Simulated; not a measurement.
# Y2Ti2S2O5: where the electrons are

For Y2Ti2S2O5 at its listed geometry, this session asks how the density differs from that of free atoms, which states sit where, how compression changes the bonding charge, how the density follows a moved atom and how the functional moves the density.

Program: an electronic-structure code. Level of theory: DFT PBE, scalar-relativistic, plane waves, PAW. These are calculated values, not measurements.

## 1. The structure to begin with

The structure is tetragonal, space group I4/mmm (No. 139). Conventional cell: a = 3.796 Å, b = 3.796 Å, c = 23.091 Å, α = 90.00°, β = 90.00°, γ = 90.00°. Around Y (site symmetry 4mm) lie 4 O at 2.46 Å and 5 S at 2.83 to 2.96 Å. Around Ti (site symmetry 4mm) lie 5 O at 1.81 to 1.96 Å. S (site symmetry 4mm) has 5 Y at 2.83 to 2.96 Å and 1 Ti at 2.93 Å as nearest neighbours. Around O (site symmetry 4/mmm) lie 2 Ti at 1.81 Å. O (site symmetry 2mm) has 2 Ti at 1.96 Å and 2 Y at 2.46 Å as nearest neighbours.

Coordinates:

```cif
data_structure
_symmetry_space_group_name_H-M 'I4/mmm'
_symmetry_Int_Tables_number 139
_cell_length_a 3.7960
_cell_length_b 3.7960
_cell_length_c 23.0907
_cell_angle_alpha 90.000
_cell_angle_beta 90.000
_cell_angle_gamma 90.000
_cell_volume 332.73
loop_
_atom_site_label
_atom_site_type_symbol
_atom_site_symmetry_multiplicity
_atom_site_Wyckoff_symbol
_atom_site_fract_x
_atom_site_fract_y
_atom_site_fract_z
_atom_site_occupancy
Y1 Y 4 e 0.50000 0.50000 0.16670 1
Ti1 Ti 4 e 0.50000 0.50000 0.42149 1
S1 S 4 e 0.50000 0.50000 0.29475 1
O1 O 2 a 0.00000 0.00000 0.00000 1
O2 O 8 g 0.00000 0.50000 0.40080 1
```

The structure comes from the Materials Project (structure only).

## 2. Self-consistent density

Contents of input.yaml:

```yaml
crystal:
  lattice:
    - [0.0, -3.796004, 0.0]
    - [3.796004, 0.0, 0.0]
    - [-1.898002, 1.898002, 11.54533]
  atoms:
    - { symbol: "Y", position: [0.666698, 0.666698, 0.333396] }
    - { symbol: "Y", position: [0.333302, 0.333302, 0.666604] }
    - { symbol: Ti, position: [0.921493, 0.921493, 0.842986] }
    - { symbol: Ti, position: [0.078507, 0.078507, 0.157014] }
    - { symbol: S, position: [0.794752, 0.794752, 0.589504] }
    - { symbol: S, position: [0.205248, 0.205248, 0.410496] }
    - { symbol: O, position: [0.0, 0.0, 0.0] }
    - { symbol: O, position: [0.900805, 0.400805, 0.80161] }
    - { symbol: O, position: [0.599195, 0.099195, 0.19839] }
    - { symbol: O, position: [0.400805, 0.900805, 0.80161] }
    - { symbol: O, position: [0.099195, 0.599195, 0.19839] }
basis:
  ecutwfc: 420
  fft_grid_basis: typed
kpoints:
  mp_grid: { grid: [8, 8, 8] }
hamiltonian:
  xc: pbe
  pseudopotentials: { kind: paw }
scf:
  occupations: { method: gaussian, width: 0.05 }
output:
  forces: true
  stress: true
  eigenvalues: true
  bader: true
  write_density: true
  volumetric_format: npy
  elf: true
```

On the command line:

```console
dft run input.yaml --threads 4 --pin off --max-ram 8192MiB --backend cpu --events-out ev --progress --plain --runs-dir out
```

Standard output, cut to the lines that bear on the results:

```text
Warning: RAYON_NUM_THREADS=4 ignored (pool sized by the plan → 4); use --threads N
[...]
Pseudopotentials: kind: paw
Pseudopotential: Y, paw, valence charge 11, recommended cutoff 420 eV (normal), Y.paw
Pseudopotential: Ti, paw, valence charge 12, recommended cutoff 420 eV (normal), Ti.paw
Pseudopotential: S, paw, valence charge 6, recommended cutoff 420 eV (normal), S.paw
Pseudopotential: O, paw, valence charge 6, recommended cutoff 420 eV (normal), O.paw
Functional definition: PBE
[...]
Crystal: 11 atoms, lattice volume = 166.364 Å³
Basis set: ecut = 420 eV, 3235 PW (Γ), exchange–correlation on 54×54×160 points (8 copies of the dense FFT grid, shifted against one another)
Bands: 55, of which v1, the nominal top of the filled ones, is band 44 counted from 1 (43 counted from 0)
Symmetry: 16 space group operations
Space group: I4/mmm (ITA 139), of the structure as read, at distance tolerance 5.5e-5 Å
k-points: 59 of 512
[...]
SCF iter   1: F=—  HF=-17357.684600 eV  |F-HF|=—  |Δ(HF+E_count)|=         —  Δρ=2.87e-3  dr2=6.15e-2  ethr=1.77e-3  ⟨swp⟩=5.7  Hψ=12964  notcnv=0  defer=8
[...]
SCF iter   9: F=-17357.677863 eV  HF=-17357.677863 eV  |F-HF|=1.07e-8  |Δ(HF+E_count)|=   1.18e-7  Δρ=2.31e-6  dr2=1.54e-8  ethr=1.14e-10  ⟨swp⟩=11.4  Hψ=12813  notcnv=0
[...]
SCF converged after 9 iterations
Free energy (F): -17357.677863 eV
[...]
E sigma→0 (E₀):  -17357.677863 eV
Fermi energy:    9.055943 eV
[...]
--- Forces (eV/Å), atoms counted from 1 ---
  atom   1  Y      0.00000000     0.00000000    -0.10674304
  atom   2  Y      0.00000000     0.00000000     0.10674304
  atom   3  Ti     0.00000000     0.00000000     0.08441968
  atom   4  Ti     0.00000000     0.00000000    -0.08441968
  atom   5  S      0.00000000     0.00000000     0.03113541
  atom   6  S      0.00000000     0.00000000    -0.03113541
  atom   7  O      0.00000000     0.00000000     0.00000000
  atom   8  O      0.00000000     0.00000000    -0.07583969
[...]
--- Stress (GPa, compression-positive) ---
       -0.842679       0.000000       0.000000
        0.000000      -0.842679       0.000000
        0.000000       0.000000      -0.988673
  P = ⅓ Tr σ = -0.8913 GPa (-8.913 kbar)
--- Band table (eV; the first three rows and the last of 59) ---
[...]
--- Bader charges: 11 sites ---
  site symbol  charge [e]  shift [e]
     0      Y      2.0537     0.0001
     1      Y      2.0537     0.0001
     2     Ti      2.2325     0.0050
     3     Ti      2.2325     0.0050
     4      S     -1.2738     0.0000
     5      S     -1.2738     0.0000
     6      O     -1.0503     0.0046
     7      O     -1.2436     0.0013
     8      O     -1.2436     0.0013
     9      O     -1.2436     0.0013
    10      O     -1.2436     0.0013
  estimated error of the sums over rays = 4.5e-4 e
```

Run time: 54 s. Hardware: 4 threads of Arm Neoverse N1, shared host; peak memory 0.79 GiB.

## 3. The fields of the base run

Axes a, b and c in the maps are those of this run's conventional cell (a, b, c = 3.796, 3.796, 23.091 Å).

Density in a lattice plane of the grid's cell (edges 3.80 and 23.09 Å, at 0.000 of the third edge), which holds Y and Ti and S and O.

Values in e/Å³, 12 rows by 6 columns:
```
9.78 3.02 1.25 4.88 1.25 3.01
0.71 0.44 0.14 0.08 0.14 0.44
0.54 0.29 0.08 0.04 0.08 0.29
3.20 2.38 0.17 0.08 0.17 2.38
0.03 0.09 1.05 4.88 1.06 0.09
0.00 0.00 0.01 0.01 0.01 0.00
0.03 0.09 1.06 4.88 1.05 0.09
3.20 2.38 0.17 0.08 0.17 2.38
0.54 0.29 0.08 0.04 0.08 0.29
0.71 0.44 0.14 0.08 0.14 0.44
9.78 3.01 1.25 4.88 1.25 3.02
7.71 1.72 0.09 0.01 0.09 1.72
```
Columns run along the first of these edges and rows up along the second, over one cell in 6 and 12 even steps from the bottom left corner. Atoms in the plane (fractional): Y at (0.00, 0.67), Y at (0.00, 0.33), Ti at (0.00, 0.92), Ti at (0.00, 0.08), S at (0.00, 0.79), S at (0.00, 0.21), O at (0.00, 0.00), O at (0.50, 0.90), O at (0.50, 0.60), O at (0.50, 0.40), O at (0.50, 0.10).

ELF in the same plane.

Ten even steps from ' ' (0.00) to '@' (0.88):
```
++::..++..::
##--%%::%%--
**==..--..==
  @@##..##@@
@@%%..  ..%%
@@++  ..  ++
%%@@  --  @@
  ..@@::@@..
    --++--  
            
    --++--  
  ..@@::@@..
%%@@  --  @@
@@++  ..  ++
@@%%..  ..%%
  @@##..##@@
**==..--..==
##--%%::%%--
++::..++..::
::@@--  --@@
```
Columns run along the first of these edges and rows up along the second, over one cell in 6 and 20 even steps from the bottom left corner. Atoms in the plane (fractional): Y at (0.00, 0.67), Y at (0.00, 0.33), Ti at (0.00, 0.92), Ti at (0.00, 0.08), S at (0.00, 0.79), S at (0.00, 0.21), O at (0.00, 0.00), O at (0.50, 0.90), O at (0.50, 0.60), O at (0.50, 0.40), O at (0.50, 0.10).

Both are smooth fields of the valence electrons: close to the nuclei they are not physical.

Maxima of ELF outside the ion cores: 0.90 in the shell around S, 0.7 Å from S; 0.84 in the shell around O, 0.7 Å from O; 0.83 beside O, off the lines to its neighbours, 0.7 Å from O.

The reference for the deformation density is the superposition of neutral spherical atoms (taken from a run stopped after its first cycle, not shown).

Deformation density: the crystal less neutral atoms. These are valence pseudo-densities (PAW): inside the atomic spheres they are not the true ones.

Deformation density in a lattice plane of the grid's cell (edges 3.80 and 11.85 Å, at 0.079 of the third edge), which holds Ti and O.

Ten even steps from ' ' (-185.81 × 10⁻³ e/Å³) to '@' (266.80 × 10⁻³ e/Å³):
```
%%++--------==**
::::--------::::
::::==++++==..::
::--++****==::--
----==++==------
----------------
====------======
====----====++++
==--------======
--======--------
==========------
++====++==----==
++====++==----==
======----------
::::::==++**++==
..==::####++%%++
..  --**####**==
::::::--====--::
@@##==--------**
****==------==**
```
Columns run along the first of these edges and rows up along the second, over one cell in 8 and 20 even steps from the bottom left corner. Atoms in the plane (fractional): Ti at (0.08, 0.16), O at (0.60, 0.20).

**Describe the bonding charge.**

- O–Ti (1.81 Å): Δρ is +0.16 e/Å³ at the midpoint.
- O–Y (2.46 Å): Δρ is about zero at the midpoint: little charge gathers at the midpoint.
- S–Y (2.83 Å): Δρ is +0.04 e/Å³ at the midpoint.
- The rearranged charge, half the integral of |Δρ|, is about 0.27 e an atom.
- Bader charges: Y +2.05, Ti +2.23, S −1.27 and O −1.24 to −1.05 e.

**Metal or insulator at this level?**

It is gapped, with a Kohn–Sham gap of 0.85 eV on the k-point mesh.

## 4. Densities by energy window

The windows are set from the levels of the base run, in eV from its Fermi level.

input.yaml, as its differences from that of step 2:

```diff
@@ -27,9 +27,28 @@
   occupations: { method: gaussian, width: 0.05 }
+  n_extra_bands: 11
 output:
   forces: true
-  stress: true
+  stress: false
   eigenvalues: true
-  bader: true
-  write_density: true
+  bader: false
+  write_density: false
   volumetric_format: npy
-  elf: true
+  band_densities:
+    - { e_range: [-1.03, -0.42] }
+    - { e_range: [0.42, 1.03] }
+    - { e_range: [-6.19, -4.26] }
+    - { e_range: [-4.26, -2.34] }
+    - { e_range: [-6.2, -0.4] }
+    - { e_range: [-12.41, -11.28] }
+    - { e_range: [-18.77, -17.75] }
+  dos:
+    e_range: [-30, 8]
+    de: 0.02
+    method: { smearing: { sigma: 0.03, scheme: gaussian } }
+    projected: { site_lists: { O: [O], S: [S], Ti: [Ti], "Y": ["Y"] } }
+checkpoint:
+  read: start.run
+  write: ck
+  compress: false
+  write_wavefunctions: false
+  write_every: 100000
```

On the command line:

```console
dft run input.yaml --threads 4 --pin off --max-ram 8192MiB --backend cpu --events-out ev --progress --plain --runs-dir out
```

Standard output, cut to the lines that bear on the results:

```text
Warning: RAYON_NUM_THREADS=4 ignored (pool sized by the plan → 4); use --threads N
scf.n_extra_bands = 11 over 44 filled bands (N_el = 88.0): the run solves 55 bands
[...]
Pseudopotentials: kind: paw
Pseudopotential: Y, paw, valence charge 11, recommended cutoff 420 eV (normal), Y.paw
Pseudopotential: Ti, paw, valence charge 12, recommended cutoff 420 eV (normal), Ti.paw
Pseudopotential: S, paw, valence charge 6, recommended cutoff 420 eV (normal), S.paw
Pseudopotential: O, paw, valence charge 6, recommended cutoff 420 eV (normal), O.paw
Functional definition: PBE
[...]
Crystal: 11 atoms, lattice volume = 166.364 Å³
Basis set: ecut = 420 eV, 3235 PW (Γ), exchange–correlation on 54×54×160 points (8 copies of the dense FFT grid, shifted against one another)
Bands: 55, of which v1, the nominal top of the filled ones, is band 44 counted from 1 (43 counted from 0)
Symmetry: 16 space group operations
[...]
  atom   4  Ti     0.00000000     0.00000000    -0.08444924
  atom   5  S      0.00000000     0.00000000     0.03114968
  atom   6  S      0.00000000     0.00000000    -0.03114968
  atom   7  O      0.00000000    -0.00000000     0.00000000
  atom   8  O      0.00000000    -0.00000000    -0.07584849
[...]
--- Band table (eV; the first three rows and the last of 59) ---
[...]
--- Band densities, each state counted as filled ---
  window                                       electrons  max residual (eV)  cut levels
  e_range: [-1.03, -0.42]                       1.156250             2.3e-6           0
  e_range: [0.42, 1.03]                         0.937500             4.1e-4           0
  e_range: [-6.19, -4.26]                      16.578125             2.3e-6           0
  e_range: [-4.26, -2.34]                      16.578125             2.3e-6           0
  e_range: [-6.2, -0.4]                        42.000000             2.3e-6           0
  e_range: [-12.41, -11.28]                     4.000000             7.3e-7           0
  e_range: [-18.77, -17.75]                    10.000000             2.3e-6           0
```

Run time: 17 s. Hardware: 4 threads of Arm Neoverse N1, shared host; peak memory 0.78 GiB.

| window (eV from the valence-band maximum) | what it holds | electrons a cell | main Löwdin character |
| --- | --- | --- | --- |
| −18.3 to −17.3 eV | a separate group of bands (semicore or deep states) | 10.00 | O 2s (80 %) |
| −12.0 to −10.8 eV | a separate group of bands | 4.00 | S 3s (80 %) and Y 4d (10 %) |
| −5.8 to 0.0 eV | the whole upper valence band | 42.00 | O 2p (60 %), S 3p (20 %) and Ti 3d (10 %) |
| −5.8 to −3.8 eV | the lower third of the upper valence band | 16.58 | O 2p (70 %) and Ti 3d (20 %) |
| −3.8 to −1.9 eV | the middle third of the upper valence band | 16.58 | O 2p (70 %) and S 3p (15 %) |
| −0.6 to 0.0 eV | the top of the valence band | 1.16 | S 3p (80 %) and O 2p (10 %) |
| +0.8 to +1.5 eV | the bottom of the conduction band | 0.94 | Ti 3d (90 %) |

Density of the top of the valence band, scaled to one electron a cell, in a lattice plane of the grid's cell (edges 3.80 and 11.85 Å, at 0.079 of the third edge), which holds Ti and O.

Ten even steps from ' ' (0.04 × 10⁻³ per Å³) to '@' (68.61 × 10⁻³ per Å³):
```
                
                
                
                
                
            ....
..        ..::::
..        ..::::
            ....
  ..--..        
::##@@++..      
==####++..    ..
==%%%%==..    ..
::--::..        
          ..    
        ::==    
....    ....    
                
                
                
```
Columns run along the first of these edges and rows up along the second, over one cell in 8 and 20 even steps from the bottom left corner. Atoms in the plane (fractional): Ti at (0.08, 0.16), O at (0.60, 0.20).

Löwdin projections on the PAW files' atomic orbitals give S 3p (80 %) and O 2p (10 %). In space (atomic cells sized by Bader volumes) the density divides as S about 80 %, O about 15 %, Y little and Ti little. It nearly vanishes midway along O–Ti contacts. It nearly vanishes midway along O–Y contacts. 

[end of part 1 of 2]
